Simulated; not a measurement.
# Ti: other elements on the same sites, part 3 of 3

What happens to the structure of Ti under Ti → Sc; Ti → Sn? Each swap replaces an element on all its sites; cell and atoms are relaxed again.

DFT PBE, scalar-relativistic, plane waves, PAW. The steps go on from the part before.

## (9) The relaxation (Sn)

input.yaml reads:

```yaml
crystal:
  lattice:
    - [5.4563226679, 0.0, 0.0]
    - [-2.7281613339, 4.7253140416, 0.0]
    - [0.0, 0.0, 3.2301332768]
  atoms:
    - { symbol: Sn, position: [0.0, 0.0, 0.0] }
    - { symbol: Sn, position: [0.3333333333, 0.6666666667, 0.5] }
    - { symbol: Sn, position: [0.6666666667, 0.3333333333, 0.5] }
basis:
  ecutwfc: 420
kpoints:
  mp_grid: { grid: [12, 12, 14] }
hamiltonian:
  xc: pbe
scf:
  occupations: { method: gaussian, width: 0.1 }
output:
  forces: true
  stress: true
  eigenvalues: true
relax:
  adjacent_minimum: "off"
  f_tol: 0.01
  max_steps: 60
  cell: { stress_tol: 0.1 }
```

Command:

```sh
$ dft run input.yaml --threads 1 --pin off --max-ram 2560MiB --backend cpu --events-out ev --progress --plain --runs-dir out
```

The log of the run:

```text
Warning: RAYON_NUM_THREADS=1 ignored (pool sized by the plan → 1); use --threads N
Engine: dft, x86_64-unknown-linux-gnu
Pseudopotentials: kind: paw
Pseudopotential: Sn, paw, valence charge 14, recommended cutoff 420 eV (normal), Sn.paw
Functional definition: PBE
  parameter kappa = 0.804
  parameter beta = 0.06672455060314922
  exchange = pbe_x(kappa = kappa, mu = beta*pi^2/3)
  correlation = pbe_c(beta = beta)
Crystal: 3 atoms, lattice volume = 83.282 Å³
Basis set: ecut = 420 eV, 1649 PW (Γ), exchange–correlation on 80×80×48 points (8 copies of the dense FFT grid, shifted against one another)
Bands: 26, of which v1, the nominal top of the filled ones, is band 21 counted from 1 (20 counted from 0)
Symmetry: 24 space group operations
Space group: P6/mmm (ITA 191), of the structure as read, at distance tolerance 4.4e-5 Å
k-points: 152 of 2016
Non-local potential: Sn, projectors of the file, l = 0: 2, l = 1: 2, l = 2: 2, l = 3: 2
PAW form: soft (Blöchl's): semilocal exchange-correlation on the pseudo side does not see the compensation charge
PAW one-centre angular grid: Sn, 590 points (default); XC on 64 Gauss nodes
Initial density: superposition of atomic densities (neutral atoms: chi_scale 0, normalization atom), corrected by the library's trained network
Initial wavefunctions: pseudopotential atomic-orbital guess
Functional: x = pbe(κ = 0.804, μ = 0.2195149727645171), c = pbe(β = 0.06672455060314922)
SCF iter   1: F=—  HF=-18072.419077 eV  |F-HF|=—  |Δ(HF+E_count)|=         —  Δρ=8.83e-4  dr2=5.23e-4  ethr=1.77e-3  ⟨swp⟩=6.3  Hψ=17749  notcnv=0
preconditioner: auto → Kerker (q_TF=auto, 2.434 Å⁻¹)  [metal: Δε(μ)=0.008 eV  Ē_g=19.454 eV  σ=0.100 eV  W_gap=0.05  n_scr=26 (ndim 8)  ℏωp=26.4 eV  f_vac=0.000  D(μ)=2.45/eV (n_scr^D=14)]
SCF iter   2: F=—  HF=-18072.417114 eV  |F-HF|=—  |Δ(HF+E_count)|=   1.96e-3  Δρ=5.56e-4  dr2=2.55e-4  ethr=1.25e-6  ⟨swp⟩=2.4  Hψ=8488  notcnv=0
SCF iter   3: F=—  HF=-18072.417198 eV  |F-HF|=—  |Δ(HF+E_count)|=   8.36e-5  Δρ=2.78e-4  dr2=7.34e-5  ethr=6.06e-7  ⟨swp⟩=2.9  Hψ=6455  notcnv=0
SCF iter   4: F=—  HF=-18072.417224 eV  |F-HF|=—  |Δ(HF+E_count)|=   2.58e-5  Δρ=8.44e-5  dr2=4.80e-6  ethr=1.75e-7  ⟨swp⟩=2.6  Hψ=6262  notcnv=0
SCF iter   5: F=—  HF=-18072.417221 eV  |F-HF|=—  |Δ(HF+E_count)|=   2.12e-6  Δρ=3.60e-5  dr2=9.74e-7  ethr=1.14e-8  ⟨swp⟩=2.0  Hψ=6701  notcnv=0
SCF iter   6: F=-18072.417221 eV  HF=-18072.417221 eV  |F-HF|=3.14e-8  |Δ(HF+E_count)|=   3.75e-7  Δρ=6.80e-6  dr2=5.19e-8  ethr=2.38e-10  ⟨swp⟩=5.2  Hψ=20702  notcnv=0
SCF 1 converged in 6 iterations: F = -18072.417221 eV  dr2 = 5.19e-8
relax step   1: F+E_penalty+E_count = -18072.41722107 eV  Δ(F+E_penalty+E_count) = +0.000e0 eV  max|allowed force component| = 2.621e-17 eV/Å  Δτ_max = 0.0000 Å  P = +0.123 GPa  Ω = 83.282 Å³  (6 SCF iters, dr2 threshold 1.00e-7 eV, accepted)
Crystal: 3 atoms, lattice volume = 83.559 Å³
Basis set: ecut = 420 eV, 1661 PW (Γ), exchange–correlation on 80×80×48 points (8 copies of the dense FFT grid, shifted against one another)
Initial density: handed on by an earlier stage of this run
Initial wavefunctions: those handed on with the density
iter 1 solved again at ethr=1.94e-7 eV; its pass at ethr=3.10e-3 eV (dr2=8.13e-5 eV) is discarded
SCF iter   1: F=—  HF=-18072.418862 eV  |F-HF|=—  |Δ(HF+E_count)|=         —  Δρ=2.11e-4  dr2=5.29e-5  ethr=1.94e-7  ⟨swp⟩=3.1  Hψ=22880  notcnv=0
preconditioner: auto → Kerker (q_TF=auto, 2.433 Å⁻¹)  [metal: Δε(μ)=0.007 eV  Ē_g=19.442 eV  σ=0.100 eV  W_gap=0.04  n_scr=26 (ndim 8)  ℏωp=26.3 eV  f_vac=0.000  D(μ)=2.26/eV (n_scr^D=8)]
SCF iter   2: F=—  HF=-18072.418854 eV  |F-HF|=—  |Δ(HF+E_count)|=   7.69e-6  Δρ=1.43e-4  dr2=2.44e-5  ethr=1.26e-7  ⟨swp⟩=1.0  Hψ=3954  notcnv=0
SCF iter   3: F=-18072.418849 eV  HF=-18072.418849 eV  |F-HF|=2.55e-8  |Δ(HF+E_count)|=   5.69e-6  Δρ=1.40e-5  dr2=1.32e-7  ethr=7.14e-10  ⟨swp⟩=5.1  Hψ=19715  notcnv=0
SCF 2 converged in 3 iterations: F = -18072.418849 eV  dr2 = 1.32e-7
relax step   2: F+E_penalty+E_count = -18072.41884880 eV  Δ(F+E_penalty+E_count) = -1.628e-3 eV  max|allowed force component| = 3.855e-17 eV/Å  Δτ_max = 0.0000 Å  P = -0.047 GPa  Ω = 83.559 Å³  energy of the carried Pulay correction = -5.845e-5 eV  (3 SCF iters, dr2 threshold 3.00e-7 eV, accepted)
Crystal: 3 atoms, lattice volume = 83.116 Å³
Basis set: ecut = 420 eV, 1637 PW (Γ), exchange–correlation on 80×80×48 points (8 copies of the dense FFT grid, shifted against one another)
iter 1 solved again at ethr=5.38e-7 eV; its pass at ethr=3.10e-3 eV (dr2=2.26e-4 eV) is discarded
SCF iter   1: F=—  HF=-18072.419021 eV  |F-HF|=—  |Δ(HF+E_count)|=         —  Δρ=3.77e-4  dr2=1.81e-4  ethr=5.38e-7  ⟨swp⟩=2.6  Hψ=24627  notcnv=0
preconditioner: auto → Kerker (q_TF=auto, 2.435 Å⁻¹)  [metal: Δε(μ)=0.014 eV  Ē_g=19.453 eV  σ=0.100 eV  W_gap=0.08  n_scr=26 (ndim 8)  ℏωp=26.4 eV  f_vac=0.000  D(μ)=1.86/eV (n_scr^D=8)]
SCF iter   2: F=—  HF=-18072.418993 eV  |F-HF|=—  |Δ(HF+E_count)|=   2.77e-5  Δρ=2.56e-4  dr2=8.53e-5  ethr=4.32e-7  ⟨swp⟩=1.0  Hψ=3952  notcnv=0
SCF iter   3: F=—  HF=-18072.418970 eV  |F-HF|=—  |Δ(HF+E_count)|=   2.38e-5  Δρ=2.30e-5  dr2=4.96e-7  ethr=2.03e-7  ⟨swp⟩=2.0  Hψ=4867  notcnv=0
SCF iter   4: F=-18072.418970 eV  HF=-18072.418970 eV  |F-HF|=1.21e-8  |Δ(HF+E_count)|=   2.00e-7  Δρ=6.75e-6  dr2=2.68e-8  ethr=2.94e-10  ⟨swp⟩=6.9  Hψ=18387  notcnv=0
SCF 3 converged in 4 iterations: F = -18072.418970 eV  dr2 = 2.68e-8
relax step   3: F+E_penalty+E_count = -18072.41896981 eV  Δ(F+E_penalty+E_count) = -1.210e-4 eV  max|allowed force component| = 6.476e-17 eV/Å  Δτ_max = 0.0000 Å  P = +0.199 GPa  Ω = 83.116 Å³  energy of the carried Pulay correction = +1.880e-5 eV  (4 SCF iters, dr2 threshold 1.23e-7 eV, accepted)
Crystal: 3 atoms, lattice volume = 83.504 Å³
iter 1 solved again at ethr=1.05e-7 eV; its pass at ethr=3.10e-3 eV (dr2=4.40e-5 eV) is discarded
SCF iter   1: F=—  HF=-18072.419501 eV  |F-HF|=—  |Δ(HF+E_count)|=         —  Δρ=1.91e-4  dr2=4.50e-5  ethr=1.05e-7  ⟨swp⟩=3.0  Hψ=22100  notcnv=0
preconditioner: auto → Kerker (q_TF=auto, 2.433 Å⁻¹)  [metal: Δε(μ)=0.002 eV  Ē_g=19.441 eV  σ=0.100 eV  W_gap=0.01  n_scr=26 (ndim 8)  ℏωp=26.3 eV  f_vac=0.000  D(μ)=2.06/eV (n_scr^D=8)]
SCF iter   2: F=—  HF=-18072.419493 eV  |F-HF|=—  |Δ(HF+E_count)|=   8.17e-6  Δρ=1.28e-4  dr2=2.03e-5  ethr=1.05e-7  ⟨swp⟩=1.0  Hψ=3952  notcnv=0
SCF iter   3: F=-18072.419487 eV  HF=-18072.419487 eV  |F-HF|=1.52e-8  |Δ(HF+E_count)|=   5.99e-6  Δρ=1.41e-5  dr2=1.71e-7  ethr=6.39e-10  ⟨swp⟩=5.0  Hψ=19380  notcnv=0
SCF 4 converged in 3 iterations: F = -18072.419487 eV  dr2 = 1.71e-7
relax step   4: F+E_penalty+E_count = -18072.41948710 eV  Δ(F+E_penalty+E_count) = -5.173e-4 eV  max|allowed force component| = 2.621e-17 eV/Å  Δτ_max = 0.0000 Å  P = -0.023 GPa  Ω = 83.504 Å³  energy of the carried Pulay correction = -5.226e-5 eV  (3 SCF iters, dr2 threshold 2.68e-7 eV, accepted)
Initial wavefunctions: pseudopotential atomic-orbital guess (no wavefunctions were taken with the density)
iter 1 solved again at ethr=1.58e-7 eV; its pass at ethr=3.10e-3 eV (dr2=6.62e-5 eV) is discarded
SCF iter   1: F=—  HF=-18072.419539 eV  |F-HF|=—  |Δ(HF+E_count)|=         —  Δρ=1.76e-5  dr2=1.77e-7  ethr=1.58e-7  ⟨swp⟩=3.0  Hψ=27302  notcnv=0
preconditioner: auto → Kerker (q_TF=auto, 2.433 Å⁻¹)  [metal: Δε(μ)=0.003 eV  Ē_g=19.440 eV  σ=0.100 eV  W_gap=0.02  n_scr=26 (ndim 8)  ℏωp=26.3 eV  f_vac=0.000  D(μ)=2.06/eV (n_scr^D=8)]
SCF iter   2: F=—  HF=-18072.419540 eV  |F-HF|=—  |Δ(HF+E_count)|=   4.03e-7  Δρ=1.08e-5  dr2=8.21e-8  ethr=4.21e-10  ⟨swp⟩=2.4  Hψ=7021  notcnv=0
SCF iter   3: F=—  HF=-18072.419540 eV  |F-HF|=—  |Δ(HF+E_count)|=   3.26e-8  Δρ=1.86e-6  dr2=2.51e-9  ethr=1.95e-10  ⟨swp⟩=2.9  Hψ=7205  notcnv=0
SCF iter   4: F=—  HF=-18072.419540 eV  |F-HF|=—  |Δ(HF+E_count)|=  2.22e-10  Δρ=5.21e-7  dr2=1.96e-10  ethr=5.97e-12  ⟨swp⟩=2.0  Hψ=7169  notcnv=0
SCF iter   5: F=-18072.419540 eV  HF=-18072.419540 eV  |F-HF|=0.00e0  |Δ(HF+E_count)|=  1.75e-10  Δρ=1.75e-7  dr2=2.40e-11  ethr=1.00e-12  ⟨swp⟩=5.8  Hψ=17294  notcnv=0
SCF 5 converged in 5 iterations: F = -18072.419540 eV  dr2 = 2.40e-11
relax step   5: F+E_penalty+E_count = -18072.41953984 eV  Δ(F+E_penalty+E_count) = -5.274e-5 eV  max|allowed force component| = 3.392e-17 eV/Å  Δτ_max = 0.0000 Å  P = -0.024 GPa  Ω = 83.504 Å³  stress off target by 3.99e-2 GPa  SCF on the basis re-selected at this cell (its energy is not comparable with the rows above)  (5 SCF iters)
basis re-selected at this cell: Δ(F+E_penalty+E_count) = -5.274e-5 eV, ΔP = -0.000 GPa vs the last step (what re-selecting the basis moved, of the pressure what is left beyond the Pulay correction that the steps carried, after the strain that the cell walked since its last selection, with what the two solves' SCF thresholds leave and, on support functions, any second-order correction that the steps lacked; it is no measure of the basis error at this ecutwfc). This SCF's stress stands 3.99e-2 GPa from its target on what of the cell is left free (relax.cell.stress_tol is 1.00e-1 GPa) and its largest allowed force component is 3.39e-17 eV/Å (relax.f_tol is 1.00e-2 eV/Å): within both
SCF converged after 5 iterations
Free energy (F): -18072.419540 eV
Harris-Foulkes:  -18072.419540 eV  (|F-HF|=0.00e0)
Internal energy: -18072.409226 eV  (E = F + TS)
E sigma→0 (E₀):  -18072.414383 eV
Entropy (-TS):   -0.010314 eV (-3.438 meV/atom)
Fermi energy:    10.526104 eV
--- Per-component energies (eV) ---
  E_band       = -257.017870
  E_kinetic    = 557.229626
  E_local      = -2531.613783  (includes V_loc(G=0)·N_el)
  E_nonlocal   = -98.063581
  E_hartree    = 1581.357168
  E_xc         = -1148.215781
  E_vxc        = -288.359248  (∫ρ·V_xc dr)
  E_paw        = -12404.680037  (= ΣΔE_a)
  E_vpaw       = -1058.925286  (= ΣTr[D̂ρ^β])
  E_aug_tail   = -0.000001  (compensation charges beyond the density's cutoff)
  E_ewald      = -4028.422836
  E_smearing   = -0.010314  (= −TS)
  E_closure    = 0.000000  (closes the sum)
  Σ components = -18072.419540   (vs F -18072.419540, Δ=0.00e0)
--- Forces (eV/Å), atoms counted from 1 ---
  atom   1  Sn    -0.00000000    -0.00000000     0.00000000
  atom   2  Sn     0.00000000     0.00000000     0.00000000
  atom   3  Sn    -0.00000000    -0.00000000     0.00000000
  max |Σ_I F_I| component: 9.25e-18 eV/Å
--- Stress (GPa, compression-positive) ---
       -0.039917       0.000000       0.000000
        0.000000      -0.039917       0.000000
        0.000000       0.000000       0.009277
  P = ⅓ Tr σ = -0.0235 GPa (-0.235 kbar)
--- Band table (eV; the first three rows and the last of 152) ---
  k-point 0: bands = ["-11.1869", "-11.1088", "-11.1088", "-11.0588", "-11.0588", "-11.0471", "-10.9516", "-10.9516", "-10.9431", "-10.8878", "-10.8878", "-10.8702", "-10.8702", "-10.8258", "-10.8258", "-0.4295", "4.8385", "5.1711", "7.9923", "7.9923", "8.1100", "8.1100", "13.6730", "17.1630", "18.2221", "18.2221"]
  k-point 1: bands = ["-11.1774", "-11.1093", "-11.1093", "-11.0630", "-11.0630", "-11.0384", "-10.9514", "-10.9514", "-10.9334", "-10.8902", "-10.8902", "-10.8689", "-10.8689", "-10.8286", "-10.8286", "-0.3557", "4.8914", "5.2402", "8.0598", "8.0598", "8.1884", "8.1884", "12.7923", "17.7296", "17.8493", "18.0957"]
  k-point 2: bands = ["-11.1507", "-11.1111", "-11.1111", "-11.0745", "-11.0745", "-11.0140", "-10.9509", "-10.9509", "-10.9062", "-10.8967", "-10.8967", "-10.8659", "-10.8659", "-10.8362", "-10.8362", "-0.1343", "5.0414", "5.4478", "8.2587", "8.2587", "8.4223", "8.4223", "11.2535", "16.2470", "16.3686", "17.5681"]
  k-point 151: bands = ["-11.1248", "-11.1248", "-11.1033", "-11.1033", "-11.0211", "-11.0157", "-10.9412", "-10.9354", "-10.9354", "-10.9208", "-10.9208", "-10.8796", "-10.7886", "-10.7705", "-10.7705", "4.5322", "4.5322", "4.8733", "6.4179", "7.2340", "7.2340", "11.8582", "12.9649", "12.9649", "13.1258", "13.1258"]
--- Relaxed structure (4 steps of the walk, 4 accepted, 1 SCFs on fresh bases) ---
  F+E_penalty+E_count = -18072.41953984 eV   max|allowed force component| = 3.392e-17 eV/Å   (the final SCF, on the basis selected at the relaxed cell)
  cell:  # Å, volume = 83.5036 Å³
    - [5.43216919287867, -2.8739758039269374e-11, 0.0]
    - [-2.7160845964144458, 4.7043965187025085, 0.0]
    - [0.0, 0.0, 3.267593497398665]
  atoms:
    - { symbol: Sn, position: [1.2372460359315125e-35, 9.057269597711317e-36, 0.0] }
    - { symbol: Sn, position: [0.3333333333333333, 0.6666666666666667, 0.5] }
    - { symbol: Sn, position: [0.6666666666666666, 0.3333333333333333, 0.5] }
```

Run time: 65 s. Hardware: 1 thread of Intel Xeon Platinum 8375C at 2.90GHz (Ice Lake), shared host; peak memory 0.61 GiB.

Step by step:

```csv
step,E - E(step 1) (eV/cell),largest force component (eV/Å),pressure (GPa),volume (Å³)
1,0.0000,0.0000,0.12,83.28
2,-0.0016,0.0000,-0.05,83.56
3,-0.0017,0.0000,0.20,83.12
4,-0.0023,0.0000,-0.02,83.50
5,-0.0023,0.0000,-0.02,83.50
```

Step 1 is the start. Step 5 repeats the geometry before it on a plane-wave basis chosen anew for that cell, so its energy need not be comparable with the rows above.

|  | before | after | change |
| --- | --- | --- | --- |
| a (Å) | 5.456 | 5.432 | -0.4 % |
| b (Å) | 5.456 | 5.432 | -0.4 % |
| c (Å) | 3.230 | 3.268 | +1.2 % |
| volume (Å³/atom) | 27.76 | 27.83 | +0.3 % |
| shortest distance (Å) | 3.150 | 3.136 | -0.4 % |
| space group (0.01 Å) | P6/mmm | P6/mmm | same |

The run keeps the 24 symmetry operations of the start, so it could not have lowered the symmetry.

## (10) The crystals compared

| swap | formula | volume (Å³/atom) | a (Å) | b (Å) | c (Å) | gap (eV) | space group |
| --- | --- | --- | --- | --- | --- | --- | --- |
| none | Ti | 17.15 | 4.580 | 4.580 | 2.832 | metal | P6/mmm (191) |
| Ti → Sc | Sc | 24.49 | 5.122 | 5.122 | 3.234 | metal | P6/mmm (191) |
| Ti → Sn | Sn | 27.83 | 5.432 | 5.432 | 3.268 | metal | P6/mmm (191) |

Lengths are those of the computed cell.

## (11) Outcome

The summary covers parts 1 to 3.

```
    quantity                            value
Ti → Sc (Sc)  24.49 Å³/atom, gap none (metal)
Ti → Sn (Sn)  27.83 Å³/atom, gap none (metal)
```

In words: Per atom and against the relaxed parent, Sn is the largest of the new crystals (+62.3 %) and Sc the smallest (+42.8 %). All of them are metals at this level.
